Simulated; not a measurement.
# CH₇BFNSi: Born-Oppenheimer dynamics

Aim: follow CH₇BFNSi for 50 steps with a Langevin thermostat (300 K) and see how far bonds stretch and how energy moves between motion and potential.

Program: an electronic-structure code, Gaussian basis. Level of theory: BLYP/6-31G*. These are calculated values, not measurements.

## (1) The geometry

The structure was relaxed beforehand with PBE0-D4 in a triple-zeta def2 set.

12 atoms, charge 0, spin multiplicity 1.

Atoms are counted from 1 here; the program's logs count them from 0.

Bond lengths: B1–C2 1.537 Å, B1–H6 1.198 Å, B1–H7 1.196 Å, C2–Si3 1.871 Å, C2–H8 1.095 Å, C2–H9 1.096 Å, Si3–N4 1.698 Å, Si3–F5 1.607 Å, Si3–H10 1.479 Å, N4–H11 1.007 Å, N4–H12 1.007 Å. Angles: C2–B1–H6 120.2°, C2–B1–H7 121.1°, H6–B1–H7 118.6°, B1–C2–Si3 109.9°, B1–C2–H8 114.1°, B1–C2–H9 113.8°, Si3–C2–H8 105.4°, Si3–C2–H9 102.7°, H8–C2–H9 110.0°, C2–Si3–N4 109.3°, C2–Si3–F5 107.0°, C2–Si3–H10 113.8°, N4–Si3–F5 113.4°, N4–Si3–H10 107.6°, F5–Si3–H10 105.7°, Si3–N4–H11 121.0°, Si3–N4–H12 122.1°, H11–N4–H12 111.6°.

## (2) Dynamics

in.yaml

```yaml
crystal:
  periodic: [false, false, false]
  atoms:
    - {symbol: B, position_ang: [-0.482358, 1.755947, 1.017905]}
    - {symbol: C, position_ang: [-0.680276, 0.267480, 0.689408]}
    - {symbol: Si, position_ang: [0.667103, -0.312357, -0.471883]}
    - {symbol: N, position_ang: [0.323677, -1.894114, -0.984405]}
    - {symbol: F, position_ang: [0.738439, 0.748924, -1.676835]}
    - {symbol: H, position_ang: [0.290514, 2.088109, 1.871492]}
    - {symbol: H, position_ang: [-1.055376, 2.606357, 0.402127]}
    - {symbol: H, position_ang: [-1.622324, 0.043406, 0.177160]}
    - {symbol: H, position_ang: [-0.555760, -0.395445, 1.553051]}
    - {symbol: H, position_ang: [2.015994, -0.320652, 0.135437]}
    - {symbol: H, position_ang: [1.035877, -2.468436, -1.404484]}
    - {symbol: H, position_ang: [-0.598509, -2.174320, -1.274973]}
basis:
  gaussian: {orbitals: "6-31G*"}
hamiltonian: {xc: {name: BLYP}}
md: {timestep: 0.5 fs, n_steps: 50, ensemble: nvt_langevin, temperature: 300, initial_velocities: maxwell_boltzmann, friction: 0.01, seed: 909}
```

The run is started by

```
> dft run in.yaml --threads 4 --pin off --events-out ev --progress --plain --max-ram 10444MiB
```

Output:

```text
Functional definition: BLYP
  name "BLYP"
  cite "Becke, Phys. Rev. A 38, 3098 (1988) doi:10.1103/PhysRevA.38.3098"
  cite "Lee, Yang & Parr, Phys. Rev. B 37, 785 (1988) doi:10.1103/PhysRevB.37.785"
  parameter beta = 0.0042
  parameter a = 0.04918
  parameter b = 0.132
  parameter c = 0.2533
  parameter d = 0.349
  exchange = b88_x(beta = beta)
  correlation = lyp_c(a = a, b = b, c = c, d = d)
1134 factors; their error is unknown
mean field evaluation 1: about -13896.7636 eV, gradient 8.4e1 eV
mean field evaluation 2: about -13865.0452 eV, gradient 1.3e2 eV
mean field evaluation 4: about -13910.9222 eV, gradient 1.1e1 eV
mean field evaluation 8: about -13911.1917 eV, gradient 3.3e-1 eV
mean field evaluation 16: about -13911.1089 eV, gradient 1.9e-4 eV
mean field -13911.10887295 eV, -511.2238217926 hartree, gradient 4.1e-5 eV, S^2 0.000000; 0 other end points of the search recorded, 0 dependent functions left out
the calculation of the forces begins
reference -13911.10920337 eV, -511.2238339355 hartree; 24, 24 occupied and 69, 69 virtual orbitals, 1134 factors
md step     0: t =     0.00 fs  T =   275.0 K  F+E_penalty+E_count = -13911.10887295 eV  E_kin = 0.426558 eV  (27 SCF iters)
these checks for a lower state are left out or cut short: starts, cluster_reference, orbital_swaps, neighbouring_geometries, increment
1134 factors; their error is unknown
mean field -13911.09855090 eV, -511.2234424643 hartree, gradient 1.1e-5 eV, S^2 0.000000; 0 other end points of the search recorded, 0 dependent functions left out
the calculation of the forces begins
reference -13911.09888148 eV, -511.2234546129 hartree; 24, 24 occupied and 69, 69 virtual orbitals, 1134 factors
md step     1: t =     0.50 fs  T =   268.3 K  F+E_penalty+E_count = -13911.09855090 eV  E_kin = 0.416192 eV  (32 SCF iters)
these checks for a lower state are left out or cut short: starts, cluster_reference, orbital_swaps, neighbouring_geometries, increment
1134 factors; their error is unknown
mean field evaluation 32: about -13911.0800 eV, gradient 1.1e-5 eV
mean field -13911.08003808 eV, -511.2227621309 hartree, gradient 1.1e-5 eV, S^2 0.000000; 0 other end points of the search recorded, 0 dependent functions left out
the calculation of the forces begins
reference -13911.08036883 eV, -511.2227742856 hartree; 24, 24 occupied and 69, 69 virtual orbitals, 1134 factors
md step     2: t =     1.00 fs  T =   253.6 K  F+E_penalty+E_count = -13911.08003808 eV  E_kin = 0.393327 eV  (30 SCF iters)
[... from here on, the SCF cycles and remarks between the steps are left out ...]
md step     3: t =     1.50 fs  T =   221.7 K  F+E_penalty+E_count = -13911.05876256 eV  E_kin = 0.343844 eV  (30 SCF iters)
md step     4: t =     2.00 fs  T =   201.8 K  F+E_penalty+E_count = -13911.04138190 eV  E_kin = 0.313031 eV  (32 SCF iters)
md step     5: t =     2.50 fs  T =   191.0 K  F+E_penalty+E_count = -13911.03097362 eV  E_kin = 0.296197 eV  (32 SCF iters)
md step     6: t =     3.00 fs  T =   188.5 K  F+E_penalty+E_count = -13911.02584176 eV  E_kin = 0.292336 eV  (32 SCF iters)
md step     7: t =     3.50 fs  T =   167.2 K  F+E_penalty+E_count = -13911.02182397 eV  E_kin = 0.259343 eV  (32 SCF iters)
md step     8: t =     4.00 fs  T =   165.5 K  F+E_penalty+E_count = -13911.01665456 eV  E_kin = 0.256693 eV  (31 SCF iters)
md step     9: t =     4.50 fs  T =   166.8 K  F+E_penalty+E_count = -13911.00803159 eV  E_kin = 0.258701 eV  (32 SCF iters)
md step    10: t =     5.00 fs  T =   166.8 K  F+E_penalty+E_count = -13910.99706147 eV  E_kin = 0.258701 eV  (32 SCF iters)
md step    11: t =     5.50 fs  T =   159.4 K  F+E_penalty+E_count = -13910.98440029 eV  E_kin = 0.247227 eV  (32 SCF iters)
md step    12: t =     6.00 fs  T =   156.7 K  F+E_penalty+E_count = -13910.97127818 eV  E_kin = 0.243093 eV  (32 SCF iters)
md step    13: t =     6.50 fs  T =   152.0 K  F+E_penalty+E_count = -13910.96072584 eV  E_kin = 0.235779 eV  (32 SCF iters)
md step    14: t =     7.00 fs  T =   145.5 K  F+E_penalty+E_count = -13910.95613719 eV  E_kin = 0.225676 eV  (31 SCF iters)
md step    15: t =     7.50 fs  T =   152.3 K  F+E_penalty+E_count = -13910.96021671 eV  E_kin = 0.236269 eV  (32 SCF iters)
md step    16: t =     8.00 fs  T =   147.2 K  F+E_penalty+E_count = -13910.97180796 eV  E_kin = 0.228341 eV  (32 SCF iters)
md step    17: t =     8.50 fs  T =   152.3 K  F+E_penalty+E_count = -13910.98888239 eV  E_kin = 0.236175 eV  (30 SCF iters)
md step    18: t =     9.00 fs  T =   164.9 K  F+E_penalty+E_count = -13911.00534387 eV  E_kin = 0.255731 eV  (31 SCF iters)
md step    19: t =     9.50 fs  T =   172.4 K  F+E_penalty+E_count = -13911.01547843 eV  E_kin = 0.267368 eV  (32 SCF iters)
md step    20: t =    10.00 fs  T =   185.4 K  F+E_penalty+E_count = -13911.01703822 eV  E_kin = 0.287596 eV  (31 SCF iters)
md step    21: t =    10.50 fs  T =   182.0 K  F+E_penalty+E_count = -13911.01160008 eV  E_kin = 0.282320 eV  (31 SCF iters)
md step    22: t =    11.00 fs  T =   172.7 K  F+E_penalty+E_count = -13911.00165236 eV  E_kin = 0.267915 eV  (32 SCF iters)
md step    23: t =    11.50 fs  T =   163.4 K  F+E_penalty+E_count = -13910.99038406 eV  E_kin = 0.253473 eV  (31 SCF iters)
md step    24: t =    12.00 fs  T =   163.2 K  F+E_penalty+E_count = -13910.98283292 eV  E_kin = 0.253118 eV  (32 SCF iters)
md step    25: t =    12.50 fs  T =   159.3 K  F+E_penalty+E_count = -13910.98243746 eV  E_kin = 0.247016 eV  (32 SCF iters)
md step    26: t =    13.00 fs  T =   172.8 K  F+E_penalty+E_count = -13910.98931782 eV  E_kin = 0.268009 eV  (32 SCF iters)
md step    27: t =    13.50 fs  T =   185.3 K  F+E_penalty+E_count = -13911.00040966 eV  E_kin = 0.287353 eV  (31 SCF iters)
md step    28: t =    14.00 fs  T =   196.0 K  F+E_penalty+E_count = -13911.01447096 eV  E_kin = 0.304068 eV  (31 SCF iters)
md step    29: t =    14.50 fs  T =   212.6 K  F+E_penalty+E_count = -13911.02956727 eV  E_kin = 0.329791 eV  (31 SCF iters)
md step    30: t =    15.00 fs  T =   231.7 K  F+E_penalty+E_count = -13911.04175344 eV  E_kin = 0.359366 eV  (31 SCF iters)
md step    31: t =    15.50 fs  T =   227.8 K  F+E_penalty+E_count = -13911.04586371 eV  E_kin = 0.353279 eV  (32 SCF iters)
md step    32: t =    16.00 fs  T =   220.7 K  F+E_penalty+E_count = -13911.04022549 eV  E_kin = 0.342343 eV  (32 SCF iters)
md step    33: t =    16.50 fs  T =   205.7 K  F+E_penalty+E_count = -13911.02827908 eV  E_kin = 0.319009 eV  (31 SCF iters)
md step    34: t =    17.00 fs  T =   201.8 K  F+E_penalty+E_count = -13911.01351781 eV  E_kin = 0.313014 eV  (31 SCF iters)
md step    35: t =    17.50 fs  T =   186.7 K  F+E_penalty+E_count = -13910.99828707 eV  E_kin = 0.289592 eV  (31 SCF iters)
md step    36: t =    18.00 fs  T =   180.8 K  F+E_penalty+E_count = -13910.98254733 eV  E_kin = 0.280492 eV  (31 SCF iters)
md step    37: t =    18.50 fs  T =   174.3 K  F+E_penalty+E_count = -13910.96771735 eV  E_kin = 0.270427 eV  (29 SCF iters)
md step    38: t =    19.00 fs  T =   167.2 K  F+E_penalty+E_count = -13910.95660740 eV  E_kin = 0.259372 eV  (31 SCF iters)
md step    39: t =    19.50 fs  T =   174.0 K  F+E_penalty+E_count = -13910.94862784 eV  E_kin = 0.269819 eV  (31 SCF iters)
md step    40: t =    20.00 fs  T =   173.7 K  F+E_penalty+E_count = -13910.94520778 eV  E_kin = 0.269364 eV  (32 SCF iters)
md step    41: t =    20.50 fs  T =   179.1 K  F+E_penalty+E_count = -13910.94792929 eV  E_kin = 0.277833 eV  (31 SCF iters)
md step    42: t =    21.00 fs  T =   182.5 K  F+E_penalty+E_count = -13910.95508818 eV  E_kin = 0.283117 eV  (32 SCF iters)
md step    43: t =    21.50 fs  T =   185.3 K  F+E_penalty+E_count = -13910.96290982 eV  E_kin = 0.287486 eV  (31 SCF iters)
md step    44: t =    22.00 fs  T =   178.3 K  F+E_penalty+E_count = -13910.96778262 eV  E_kin = 0.276509 eV  (31 SCF iters)
md step    45: t =    22.50 fs  T =   178.7 K  F+E_penalty+E_count = -13910.96630866 eV  E_kin = 0.277122 eV  (30 SCF iters)
md step    46: t =    23.00 fs  T =   163.7 K  F+E_penalty+E_count = -13910.95614229 eV  E_kin = 0.253982 eV  (31 SCF iters)
md step    47: t =    23.50 fs  T =   154.9 K  F+E_penalty+E_count = -13910.94033511 eV  E_kin = 0.240276 eV  (31 SCF iters)
md step    48: t =    24.00 fs  T =   147.0 K  F+E_penalty+E_count = -13910.92465316 eV  E_kin = 0.227939 eV  (31 SCF iters)
md step    49: t =    24.50 fs  T =   130.8 K  F+E_penalty+E_count = -13910.91339070 eV  E_kin = 0.202898 eV  (31 SCF iters)
these checks for a lower state are left out or cut short: starts, cluster_reference, orbital_swaps, neighbouring_geometries, increment
1134 factors; their error is unknown
mean field -13910.90887623 eV, -511.2164720488 hartree, gradient 1.4e-5 eV, S^2 0.000000; 0 other end points of the search recorded, 0 dependent functions left out
the calculation of the forces begins
reference -13910.90920926 eV, -511.2164842873 hartree; 24, 24 occupied and 69, 69 virtual orbitals, 1134 factors
1134 factors; their error is unknown
mean field evaluation 416: about -13910.9721 eV, gradient 3.0e0 eV
mean field -13910.90887623 eV, -511.2164720488 hartree, gradient 1.9e-5 eV, S^2 0.000000; 1 other end points of the search recorded, 0 dependent functions left out
the calculation of the forces begins
reference -13910.90920926 eV, -511.2164842873 hartree; 24, 24 occupied and 69, 69 virtual orbitals, 1134 factors
md step    50: t =    25.00 fs  T =   130.0 K  F+E_penalty+E_count = -13910.90887623 eV  E_kin = 0.201692 eV  (29 SCF iters)
Total energy: -13910.90920926 eV, -511.2164842873 hartree
Atom 0 at    -0.535388     1.759910     1.079569 Å, force    -0.864291    -0.228845     0.510998 eV/Å
Atom 1 at    -0.640413     0.228668     0.861150 Å, force     2.542131     0.458833    -0.659939 eV/Å
Atom 2 at     0.700437    -0.292113    -0.518005 Å, force    -0.960736     0.696425    -0.478299 eV/Å
Atom 3 at     0.317394    -1.890186    -1.051091 Å, force    -1.027526    -0.396189     0.131815 eV/Å
Atom 4 at     0.703976     0.747303    -1.810145 Å, force    -0.162500    -0.102454     0.517394 eV/Å
Atom 5 at     0.007177     2.211533     2.029773 Å, force     0.650708     0.174896     0.207932 eV/Å
Atom 6 at    -1.202651     2.524465     0.448859 Å, force     0.059739     0.055775    -0.406547 eV/Å
Atom 7 at    -1.582759    -0.038699     0.459589 Å, force    -1.370841    -0.673323    -0.502953 eV/Å
Atom 8 at    -0.287089    -0.397451     1.694388 Å, force    -0.323066    -0.065809     0.172392 eV/Å
Atom 9 at     2.067582    -0.184381    -0.014351 Å, force     0.495148    -0.179764     0.337245 eV/Å
Atom 10 at     0.899052    -2.408919    -1.720510 Å, force    -0.182992     0.181862     0.145149 eV/Å
Atom 11 at    -0.704244    -2.105028    -1.169742 Å, force     1.144227     0.078593     0.024814 eV/Å
Dipole moment:    -0.113559    -0.544223    -0.047626 e Å
```

Run time: 25 s. Hardware: 4 threads of Intel Xeon 6975P-C, shared host.

## (3) The trajectory

Every 4 steps, with energies from the start:

| time (fs) | T (K) | potential (meV) | Si3–H10 (Å) |
| --- | --- | --- | --- |
| 0.0 | 275 | 0.0 | 1.479 |
| 2.0 | 202 | 67.5 | 1.542 |
| 4.0 | 165 | 92.2 | 1.569 |
| 6.0 | 157 | 137.6 | 1.552 |
| 8.0 | 147 | 137.1 | 1.504 |
| 10.0 | 185 | 91.8 | 1.450 |
| 12.0 | 163 | 126.0 | 1.423 |
| 14.0 | 196 | 94.4 | 1.450 |
| 16.0 | 221 | 68.6 | 1.508 |
| 18.0 | 181 | 126.3 | 1.552 |
| 20.0 | 174 | 163.7 | 1.554 |
| 22.0 | 178 | 141.1 | 1.524 |
| 24.0 | 147 | 184.2 | 1.480 |

Positions (Å) and forces (eV/Å) at 25.0 fs:

```xyz
12

B    -0.535    1.760    1.080   -0.864   -0.229    0.511
C    -0.640    0.229    0.861    2.542    0.459   -0.660
Si    0.700   -0.292   -0.518   -0.961    0.696   -0.478
N     0.317   -1.890   -1.051   -1.028   -0.396    0.132
F     0.704    0.747   -1.810   -0.163   -0.102    0.517
H     0.007    2.212    2.030    0.651    0.175    0.208
H    -1.203    2.524    0.449    0.060    0.056   -0.407
H    -1.583   -0.039    0.460   -1.371   -0.673   -0.503
H    -0.287   -0.397    1.694   -0.323   -0.066    0.172
H     2.068   -0.184   -0.014    0.495   -0.180    0.337
H     0.899   -2.409   -1.721   -0.183    0.182    0.145
H    -0.704   -2.105   -1.170    1.144    0.079    0.025
```

## (4) Summary of results

| quantity | value |
| --- | --- |
| length | 50 steps of 0.5 fs |
| temperature, first and last frame | 275, 130 K |
| temperature, second half | mean 181 K, from 130 to 232 K |
| swing of the potential | 200 meV |
| range of Si3–H10 | 1.423 to 1.569 Å |

From 275 K at the start the temperature swings between 130 and 275 K: with 12 atoms it has no steady value yet; energy flows between kinetic and potential parts, and any thermostat adds or takes heat. Si3–H10 swings most, by 0.15 Å; no bond breaks. A run of 25 fs gives no averages.
